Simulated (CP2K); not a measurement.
**CuF (fluorocopper): HF/3-21G**

Aim: a single-point energy of CuF (fluorocopper). 

The results are computed with CP2K 2026.2.

17 further runs of the same task are left out: 16 that didn't finish, 1 set aside as unsound or not needed.

### Step 1. The structure to begin with

CuF has 2 atoms, charge 0, and is taken as a singlet. As SMILES, `[F][Cu]`. The coordinates come from a PBE0-D4/def2-TZVP relaxation.

Bond lengths: F1–Cu2 1.765 Å.

### Step 2. A single-point energy at HF/3-21G

File molecule.inp:

```
&GLOBAL
  PROJECT_NAME molecule
  RUN_TYPE ENERGY
  PRINT_LEVEL MEDIUM
&END GLOBAL

&FORCE_EVAL
  METHOD Quickstep
  &DFT
    BASIS_SET_FILE_NAME ./3_21g.basis
    POTENTIAL_FILE_NAME POTENTIAL
    CHARGE 0
    MULTIPLICITY 1
    &QS
      METHOD GAPW
      EPS_DEFAULT 1.0E-10
    &END QS
    ! plane-wave cutoff in Ry
    &MGRID
      CUTOFF 280
      REL_CUTOFF 50
      NGRIDS 4
    &END MGRID
    ! isolated system
    &POISSON
      PERIODIC NONE
      POISSON_SOLVER MULTIPOLE
    &END POISSON
    ! self-consistent field
    &SCF
      SCF_GUESS ATOMIC
      EPS_SCF 1.0E-06
      MAX_SCF 40
      &OT ON
        MINIMIZER DIIS
        PRECONDITIONER FULL_ALL
      &END OT
      &OUTER_SCF
        EPS_SCF 1.0E-06
        MAX_SCF 10
      &END OUTER_SCF
    &END SCF
    &XC
      &XC_FUNCTIONAL NONE
      &END XC_FUNCTIONAL
      &HF
        FRACTION 1
        &SCREENING
          EPS_SCHWARZ 1.0E-10
          SCREEN_ON_INITIAL_P F
        &END SCREENING
        &INTERACTION_POTENTIAL
          POTENTIAL_TYPE COULOMB
        &END INTERACTION_POTENTIAL
        &MEMORY
          MAX_MEMORY 1050
        &END MEMORY
      &END HF
    &END XC
    &PRINT
      &MOMENTS
        PERIODIC F
        REFERENCE COM
        MAX_MOMENT 1
      &END MOMENTS
      &MO_CUBES
        NLUMO 5
        NHOMO -1
        WRITE_CUBE F
      &END MO_CUBES
      &LOWDIN ON
      &END LOWDIN
      &HIRSHFELD OFF
      &END HIRSHFELD
      &MO_MOLDEN ON
        NDIGITS 8
        NLUMO 5
      &END MO_MOLDEN
    &END PRINT
  &END DFT
  &SUBSYS
    &CELL
      ABC [angstrom] 8.5 7.5 7.8
      PERIODIC NONE
    &END CELL
    &COORD
      F      0.751010    -0.268940     0.377080
      Cu    -0.751010     0.268940    -0.377080
    &END COORD
    &TOPOLOGY
      &CENTER_COORDINATES
      &END CENTER_COORDINATES
    &END TOPOLOGY
    &KIND F
      BASIS_SET 3-21G
      POTENTIAL ALL
      LEBEDEV_GRID 194
      RADIAL_GRID 100
    &END KIND
    &KIND Cu
      BASIS_SET 3-21G
      POTENTIAL ALL
      LEBEDEV_GRID 194
      RADIAL_GRID 100
    &END KIND
  &END SUBSYS
&END FORCE_EVAL
```

Launch:

```
$ OMP_NUM_THREADS=1 cp2k.psmp molecule.inp > molecule.out
```

**Question.** What will come out? Wanted: total energy; dipole moment; HOMO energy; LUMO energy; HOMO–LUMO gap.

**Answer.** As computed:

At HF/3-21G:

| quantity | value |
| --- | --- |
| total energy | -1729.62128 Eh |
| dipole moment | 4.47 D |
| HOMO energy | -9.06 eV |
| LUMO energy | 0.86 eV |
| HOMO–LUMO gap | 9.92 eV |

What this shows: The measured dipole moment is 5.77 D (NIST CCCBDB); the computed value is 1.30 D (23 %) too low.

**Sources of the measured values.**

From NIST CCCBDB, for the gas: dipole moment 5.77 D.

The CP2K run behind this (2 atoms in its input) took 13 s of wall time on one thread of Arm Neoverse V1. The host was shared with other jobs, which can slow a run.
